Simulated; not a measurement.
# GaPHF (triplet): relaxing a cheap start

Aim: relax a generated start of GaPHF (triplet) and see which bonds hold.

Program: an electronic-structure code, Gaussian basis. Level of theory: UKS PBE0/def2-TZVP. These are calculated values, not measurements.

### Step 1. Where the work starts

4 atoms, charge 0, spin multiplicity 3.

Atoms are counted from 1 here; the program's logs count them from 0.

Bond lengths: F1–P2 1.699 Å, P2–Ga3 2.623 Å, Ga3–H4 1.927 Å. Angles: F1–P2–Ga3 70.4°, P2–Ga3–H4 141.4°.

The start was built by rule and, where that kept it together, relaxed with GFN2-xTB. Sticks and bond lists go by distance. No spin-orbit coupling is included. 

### Step 2. The run

in.yaml reads:

```yaml
crystal:
  periodic: [false, false, false]
  atoms:
    - {symbol: F, position_ang: [-0.438642, -1.655491, 0.036823]}
    - {symbol: P, position_ang: [-1.604520, -0.422903, -0.044440]}
    - {symbol: Ga, position_ang: [0.793905, 0.636857, 0.009627]}
    - {symbol: H, position_ang: [2.656938, 0.145845, 0.005641]}
basis:
  gaussian: {orbitals: def2-TZVP}
magnetization: {spin_polarized: true, initial_magnetization: 2}
hamiltonian: {xc: pbe0}
relax: {f_tol: 0.004, max_steps: 80}
```

The run is started by

```bash
$ dft run in.yaml --threads 1 --pin off --events-out ev --progress --plain --max-ram 2176MiB
```

What it wrote:

```text
Functional definition: PBE0
  name "PBE0"
  cite "Adamo & Barone, J. Chem. Phys. 110, 6158 (1999) doi:10.1063/1.478522"
  cite "Perdew, Burke & Ernzerhof, Phys. Rev. Lett. 77, 3865 (1996) doi:10.1103/PhysRevLett.77.3865"
  parent pbe
  parameter a = 0.25
  parameter kappa = 0.804
  parameter beta = 0.06672455060314922
  exchange = (1 - a)*pbe_x(kappa = kappa, mu = beta*pi^2/3) + a*exact_x
  correlation = pbe_c(beta = beta)
895 factors; their error is unknown
mean field evaluation 1: about -64384.0247 eV, gradient 2.3e1 eV
mean field evaluation 2: about -64380.4892 eV, gradient 4.2e1 eV
mean field evaluation 4: about -64385.7789 eV, gradient 2.1e0 eV
mean field evaluation 8: about -64385.7951 eV, gradient 9.7e-2 eV
mean field evaluation 16: about -64386.0041 eV, gradient 1.1e-3 eV
mean field -64386.00405714 eV, -2366.1420066989 hartree, gradient 2.3e-5 eV, S^2 2.030184; 2 other end points of the search recorded, 0 dependent functions left out
the calculation of the forces begins
reference -64386.00408408 eV, -2366.1420076889 hartree; 29, 27 occupied and 93, 95 virtual orbitals, 895 factors
relax step   1: F+E_penalty+E_count = -64386.00405714 eV  Δ(F+E_penalty+E_count) = +0.000e0 eV  max|allowed force component| = 1.400e0 eV/Å  Δτ_max = 0.0000 Å  (44 SCF iters, accepted)
these checks for a lower state are left out or cut short: starts, cluster_reference, orbital_swaps, neighbouring_geometries, increment
895 factors; their error is unknown
mean field evaluation 32: about -64386.3769 eV, gradient 5.1e-4 eV
mean field -64386.37685051 eV, -2366.1557066026 hartree, gradient 2.6e-5 eV, S^2 2.026025; 0 other end points of the search recorded, 0 dependent functions left out
the calculation of the forces begins
reference -64386.37687796 eV, -2366.1557076113 hartree; 29, 27 occupied and 93, 95 virtual orbitals, 895 factors
relax step   2: F+E_penalty+E_count = -64386.37685051 eV  Δ(F+E_penalty+E_count) = -3.728e-1 eV  max|allowed force component| = 1.511e0 eV/Å  Δτ_max = 0.1915 Å  (45 SCF iters, accepted)
these checks for a lower state are left out or cut short: starts, cluster_reference, orbital_swaps, neighbouring_geometries, increment
895 factors; their error is unknown
mean field -64386.78900528 eV, -2366.1708530111 hartree, gradient 1.9e-5 eV, S^2 2.012031; 0 other end points of the search recorded, 0 dependent functions left out
the calculation of the forces begins
reference -64386.78903246 eV, -2366.1708540099 hartree; 29, 27 occupied and 93, 95 virtual orbitals, 895 factors
relax step   3: F+E_penalty+E_count = -64386.78900528 eV  Δ(F+E_penalty+E_count) = -4.122e-1 eV  max|allowed force component| = 1.879e0 eV/Å  Δτ_max = 0.1962 Å  (43 SCF iters, accepted)
these checks for a lower state are left out or cut short: starts, cluster_reference, orbital_swaps, neighbouring_geometries, increment
895 factors; their error is unknown
mean field -64386.99723194 eV, -2366.1785051994 hartree, gradient 1.8e-5 eV, S^2 2.008760; 0 other end points of the search recorded, 0 dependent functions left out
the calculation of the forces begins
reference -64386.99725826 eV, -2366.1785061669 hartree; 29, 27 occupied and 93, 95 virtual orbitals, 895 factors
relax step   4: F+E_penalty+E_count = -64386.99723194 eV  Δ(F+E_penalty+E_count) = -2.082e-1 eV  max|allowed force component| = 4.136e-1 eV/Å  Δτ_max = 0.1948 Å  (44 SCF iters, accepted)
these checks for a lower state are left out or cut short: starts, cluster_reference, orbital_swaps, neighbouring_geometries, increment
895 factors; their error is unknown
mean field -64387.01160928 eV, -2366.1790335571 hartree, gradient 2.6e-5 eV, S^2 2.008126; 0 other end points of the search recorded, 0 dependent functions left out
the calculation of the forces begins
reference -64387.01163547 eV, -2366.1790345197 hartree; 29, 27 occupied and 93, 95 virtual orbitals, 895 factors
relax step   5: F+E_penalty+E_count = -64387.01160928 eV  Δ(F+E_penalty+E_count) = -1.438e-2 eV  max|allowed force component| = 2.747e-1 eV/Å  Δτ_max = 0.0582 Å  (38 SCF iters, accepted)
these checks for a lower state are left out or cut short: starts, cluster_reference, orbital_swaps, neighbouring_geometries, increment
895 factors; their error is unknown
mean field evaluation 64: about -64387.0206 eV, gradient 1.2e-5 eV
mean field -64387.02059944 eV, -2366.1793639395 hartree, gradient 1.2e-5 eV, S^2 2.008153; 0 other end points of the search recorded, 0 dependent functions left out
the calculation of the forces begins
reference -64387.02062580 eV, -2366.1793649082 hartree; 29, 27 occupied and 93, 95 virtual orbitals, 895 factors
relax step   6: F+E_penalty+E_count = -64387.02059944 eV  Δ(F+E_penalty+E_count) = -8.990e-3 eV  max|allowed force component| = 1.477e-1 eV/Å  Δτ_max = 0.0469 Å  (40 SCF iters, accepted)
these checks for a lower state are left out or cut short: starts, cluster_reference, orbital_swaps, neighbouring_geometries, increment
895 factors; their error is unknown
mean field -64387.02453151 eV, -2366.1795084403 hartree, gradient 1.9e-5 eV, S^2 2.008217; 0 other end points of the search recorded, 0 dependent functions left out
the calculation of the forces begins
reference -64387.02455803 eV, -2366.1795094150 hartree; 29, 27 occupied and 93, 95 virtual orbitals, 895 factors
relax step   7: F+E_penalty+E_count = -64387.02453151 eV  Δ(F+E_penalty+E_count) = -3.932e-3 eV  max|allowed force component| = 6.703e-2 eV/Å  Δτ_max = 0.0523 Å  (38 SCF iters, accepted)
these checks for a lower state are left out or cut short: starts, cluster_reference, orbital_swaps, neighbouring_geometries, increment
895 factors; their error is unknown
mean field -64387.02238055 eV, -2366.1794293938 hartree, gradient 2.4e-5 eV, S^2 2.008226; 0 other end points of the search recorded, 0 dependent functions left out
the calculation of the forces begins
reference -64387.02240718 eV, -2366.1794303726 hartree; 29, 27 occupied and 93, 95 virtual orbitals, 895 factors
relax step   8: F+E_penalty+E_count = -64387.02238055 eV  Δ(F+E_penalty+E_count) = +2.151e-3 eV  max|allowed force component| = 5.575e-2 eV/Å  Δτ_max = 0.0729 Å  (40 SCF iters, rejected (line search))
these checks for a lower state are left out or cut short: starts, cluster_reference, orbital_swaps, neighbouring_geometries, increment
895 factors; their error is unknown
mean field -64387.02605394 eV, -2366.1795643885 hartree, gradient 2.2e-5 eV, S^2 2.008236; 0 other end points of the search recorded, 0 dependent functions left out
the calculation of the forces begins
reference -64387.02608055 eV, -2366.1795653664 hartree; 29, 27 occupied and 93, 95 virtual orbitals, 895 factors
relax step   9: F+E_penalty+E_count = -64387.02605394 eV  Δ(F+E_penalty+E_count) = -1.522e-3 eV  max|allowed force component| = 2.108e-2 eV/Å  Δτ_max = 0.0354 Å  (39 SCF iters, accepted)
these checks for a lower state are left out or cut short: starts, cluster_reference, orbital_swaps, neighbouring_geometries, increment
895 factors; their error is unknown
mean field -64387.02610002 eV, -2366.1795660821 hartree, gradient 5.6e-6 eV, S^2 2.008236; 0 other end points of the search recorded, 0 dependent functions left out
the calculation of the forces begins
reference -64387.02612665 eV, -2366.1795670605 hartree; 29, 27 occupied and 93, 95 virtual orbitals, 895 factors
relax step  10: F+E_penalty+E_count = -64387.02610002 eV  Δ(F+E_penalty+E_count) = -4.609e-5 eV  max|allowed force component| = 8.586e-3 eV/Å  Δτ_max = 0.0063 Å  (38 SCF iters, accepted)
these checks for a lower state are left out or cut short: starts, cluster_reference, orbital_swaps, neighbouring_geometries, increment
895 factors; their error is unknown
mean field evaluation 96: about -64387.0261 eV, gradient 4.2e-5 eV
mean field -64387.02610554 eV, -2366.1795662850 hartree, gradient 4.2e-5 eV, S^2 2.008230; 0 other end points of the search recorded, 0 dependent functions left out
the calculation of the forces begins
reference -64387.02613217 eV, -2366.1795672634 hartree; 29, 27 occupied and 93, 95 virtual orbitals, 895 factors
relax step  11: F+E_penalty+E_count = -64387.02610554 eV  Δ(F+E_penalty+E_count) = -5.520e-6 eV  max|allowed force component| = 2.653e-3 eV/Å  Δτ_max = 0.0011 Å  (30 SCF iters, accepted)
895 factors; their error is unknown
mean field -64387.02610554 eV, -2366.1795662850 hartree, gradient 4.2e-5 eV, S^2 2.008230; 3 other end points of the search recorded, 0 dependent functions left out
the calculation of the forces begins
reference -64387.02613217 eV, -2366.1795672634 hartree; 29, 27 occupied and 93, 95 virtual orbitals, 895 factors
Total energy: -64387.02613217 eV, -2366.1795672634 hartree
Atom 0 at    -0.635347    -1.905388     0.021697 Å, force    -0.000791     0.000413    -0.000038 eV/Å
Atom 1 at    -1.144344    -0.374724    -0.013985 Å, force     0.002653    -0.000118     0.000065 eV/Å
Atom 2 at     0.883915     0.856374    -0.015142 Å, force    -0.001354    -0.000067    -0.000043 eV/Å
Atom 3 at     2.303458     0.128045     0.015081 Å, force    -0.000508    -0.000228     0.000015 eV/Å
Dipole moment:     0.060838     0.245801    -0.004114 e Å
```

It took 66 s on 1 thread of Intel Xeon Platinum 8488C, shared host; peak memory 0.32 GiB.

The steps of the relaxation: (the energy doesn't fall at every step)

| step | energy from step 1 (eV) | largest force component (eV/Å) |
| --- | --- | --- |
| 1 | 0.0000 | 1.4000 |
| 2 | -0.3728 | 1.5108 |
| 3 | -0.7849 | 1.8786 |
| 4 | -0.9932 | 0.4136 |
| 5 | -1.0076 | 0.2747 |
| 6 | -1.0165 | 0.1477 |
| 7 | -1.0205 | 0.0670 |
| 8 | -1.0183 | 0.0557 |
| 9 | -1.0220 | 0.0211 |
| 10 | -1.0220 | 0.0086 |
| 11 | -1.0220 | 0.0027 |

Bonds that changed most:

| bond | before (Å) | after (Å) | change (Å) |
| --- | --- | --- | --- |
| Ga3–H4 | 1.927 | 1.596 | -0.331 |
| P2–Ga3 | 2.623 | 2.373 | -0.250 |
| F1–P2 | 1.699 | 1.613 | -0.085 |

Mulliken charges at the end point, from the report:

| atom | value (e) |
| --- | --- |
| F1 | -0.25 |
| P2 | 0.12 |
| Ga3 | 0.19 |
| H4 | -0.06 |

At the end: Bond lengths: F1–P2 1.613 Å, P2–Ga3 2.373 Å, Ga3–H4 1.596 Å. Angles: F1–P2–Ga3 102.9°, P2–Ga3–H4 121.6°.

### Step 3. Outcome

```
                  quantity           value
                     steps              11
             energy gained        1.022 eV
shift from the start (rms)         0.353 Å
              total energy  -64387.0261 eV
             dipole moment          1.22 D
                      ⟨S²⟩           2.008
```

**Reading.** The bonds of the start are those of the end. Ga3–H4 went from 1.927 to 1.596 Å. No vibrations were run, so this is a stationary point, not a proven minimum, and this spin need not be the ground state's.
